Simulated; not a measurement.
Program: an electronic-structure code.

Input file:

```yaml
crystal:
  lattice:
    - [8.0146, 0.0, 0.0]
    - [0.0, 8.0146, 0.0]
    - [0.0, 0.0, 8.0146]
  atoms:
    - { symbol: Ba, position: [0.2460439, 0.2432235, 0.25255684] }
    - { symbol: Ti, position: [0.00010152, -0.00066797, -0.0003736] }
    - { symbol: O, position: [0.24957913, -0.00060976, -0.00077962] }
    - { symbol: O, position: [0.00017386, 0.25219762, -0.00026835] }
    - { symbol: O, position: [-7.385e-05, -0.00063631, 0.24934848] }
    - { symbol: Ba, position: [0.24509304, 0.24303007, 0.74562712] }
    - { symbol: Ti, position: [-0.00070166, -0.00066113, 0.49935448] }
    - { symbol: O, position: [0.24952327, -0.00062732, 0.49949081] }
    - { symbol: O, position: [-0.00017445, 0.24974909, 0.49943525] }
    - { symbol: O, position: [-0.00031964, -0.00068001, 0.7494932] }
    - { symbol: Ba, position: [0.24606881, 0.7555511, 0.25264836] }
    - { symbol: Ti, position: [-0.01496902, 0.49929162, -0.00147818] }
    - { symbol: F, position: [0.25279859, 0.49930515, -0.00447722] }
    - { symbol: O, position: [0.0003105, 0.74648715, -0.00022155] }
    - { symbol: O, position: [-0.00014821, 0.49931216, 0.24754948] }
    - { symbol: Ba, position: [0.24511282, 0.75569786, 0.74552] }
    - { symbol: Ti, position: [-0.00065132, 0.49932102, 0.50158656] }
    - { symbol: O, position: [0.25397095, 0.49932153, 0.50595157] }
    - { symbol: O, position: [-0.00016559, 0.74898093, 0.49938433] }
    - { symbol: O, position: [0.00086335, 0.49935532, 0.75232448] }
    - { symbol: Ba, position: [0.7528326, 0.24257415, 0.25324119] }
    - { symbol: Ti, position: [0.49837941, -0.00066931, -0.00333346] }
    - { symbol: O, position: [0.74827683, -0.0007149, -0.00072461] }
    - { symbol: O, position: [0.49700271, 0.25766483, -0.00837743] }
    - { symbol: O, position: [0.49863091, -0.00066562, 0.24866554] }
    - { symbol: Ba, position: [0.7527324, 0.24281564, 0.74594921] }
    - { symbol: Ti, position: [0.4991275, -0.00060762, 0.50089654] }
    - { symbol: O, position: [0.74894376, -0.0006575, 0.49932031] }
    - { symbol: O, position: [0.49877088, 0.25341485, 0.50440966] }
    - { symbol: O, position: [0.4986302, -0.00073681, 0.7490647] }
    - { symbol: Ba, position: [0.75284402, 0.75610781, 0.25322293] }
    - { symbol: Ti, position: [0.51452931, 0.49933382, 0.0120984] }
    - { symbol: O, position: [0.74656777, 0.49932668, -0.00574921] }
    - { symbol: O, position: [0.49691419, 0.74096433, -0.00822766] }
    - { symbol: O, position: [0.50048205, 0.49930804, 0.24759608] }
    - { symbol: Ba, position: [0.75274422, 0.75582289, 0.74597131] }
    - { symbol: Ti, position: [0.49855598, 0.49930842, 0.48695392] }
    - { symbol: O, position: [0.745939, 0.49933622, 0.50572925] }
    - { symbol: O, position: [0.49876176, 0.74528486, 0.50441417] }
total_charge: -1
basis:
  ecutwfc: 420.0
kpoints:
  mp_grid: { grid: [2, 2, 2] }
hamiltonian:
  xc: pbe
  pseudopotentials: { kind: paw, paw: { folder: soft_1 } }
scf:
  occupations: { method: fermi_dirac, width: 0.02 }
  lower_state_search: "off"
  max_iter: 93
neb:
  images: 0
  f_tol: 0.05
  initial_path: linear
  max_iterations: 8
  final_atoms:
    - { symbol: Ba, position: [0.24655702, 0.2434124, 0.25347014] }
    - { symbol: Ti, position: [0.00168221, 0.0, -0.00014031] }
    - { symbol: O, position: [0.2498126, 0.0, -0.00069722] }
    - { symbol: O, position: [0.00521622, 0.25414596, -0.00047997] }
    - { symbol: O, position: [-2.595e-05, 0.0, 0.24959825] }
    - { symbol: Ba, position: [0.24642989, 0.24364621, 0.7456944] }
    - { symbol: Ti, position: [-0.00015799, 0.0, 0.50006862] }
    - { symbol: O, position: [0.25016297, 0.0, 0.50033924] }
    - { symbol: O, position: [4.455e-05, 0.2503863, 0.5004975] }
    - { symbol: O, position: [3.51e-05, 0.0, 0.7502178] }
    - { symbol: Ba, position: [0.24655702, 0.7565876, 0.25347014] }
    - { symbol: Ti, position: [-0.01237811, 0.5, -0.00078631] }
    - { symbol: F, position: [0.49658158, 0.5, -0.2467971] }
    - { symbol: O, position: [0.00521622, 0.74585404, -0.00047997] }
    - { symbol: O, position: [0.0061988, 0.5, 0.24678194] }
    - { symbol: Ba, position: [0.24642989, 0.75635379, 0.7456944] }
    - { symbol: Ti, position: [0.00217648, 0.5, 0.4999288] }
    - { symbol: O, position: [0.25308608, 0.5, 0.50151079] }
    - { symbol: O, position: [4.455e-05, 0.7496137, 0.5004975] }
    - { symbol: O, position: [0.00676827, 0.5, 0.7549074] }
    - { symbol: Ba, position: [0.75391518, 0.24329507, 0.25352037] }
    - { symbol: Ti, position: [0.49742535, 0.0, -0.00103533] }
    - { symbol: O, position: [0.7493003, 0.0, -0.00073926] }
    - { symbol: O, position: [0.49231494, 0.25850667, -0.00237301] }
    - { symbol: O, position: [0.49998181, 0.0, 0.24897905] }
    - { symbol: Ba, position: [0.75324372, 0.24382776, 0.74672779] }
    - { symbol: Ti, position: [0.50033799, 0.0, 0.50053035] }
    - { symbol: O, position: [0.75001384, 0.0, 0.50055717] }
    - { symbol: O, position: [0.50040811, 0.2528617, 0.50101609] }
    - { symbol: O, position: [0.49978657, 0.0, 0.7503358] }
    - { symbol: Ba, position: [0.75391518, 0.75670493, 0.25352037] }
    - { symbol: Ti, position: [0.51254406, 0.5, 0.01532846] }
    - { symbol: O, position: [0.74831581, 0.5, 0.00132733] }
    - { symbol: O, position: [0.49231494, 0.74149333, -0.00237301] }
    - { symbol: O, position: [0.49474205, 0.5, 0.24726711] }
    - { symbol: Ba, position: [0.75324372, 0.75617224, 0.74672779] }
    - { symbol: Ti, position: [0.49914679, 0.5, 0.48584319] }
    - { symbol: O, position: [0.74820413, 0.5, 0.50052761] }
    - { symbol: O, position: [0.50040811, 0.7471383, 0.50101609] }
  order_check: true
```

Launched with:

```bash
$ dft run input.yaml --threads 4 --pin off --max-ram 10240MiB --backend cpu --events-out ev --progress --plain --runs-dir out
```

**Question.** What does the program answer?

**Answer.** The input was rejected before any iteration.

```
Error: invalid value for `neb.images`: must be ≥ 1; got 0
```

The PBE path search behind this (39 atoms in its input) lasted 0.05 s of wall time on 4 threads of AMD EPYC 7R43 (Zen 3). The host was shared, so the time is rough. The program was a development build.
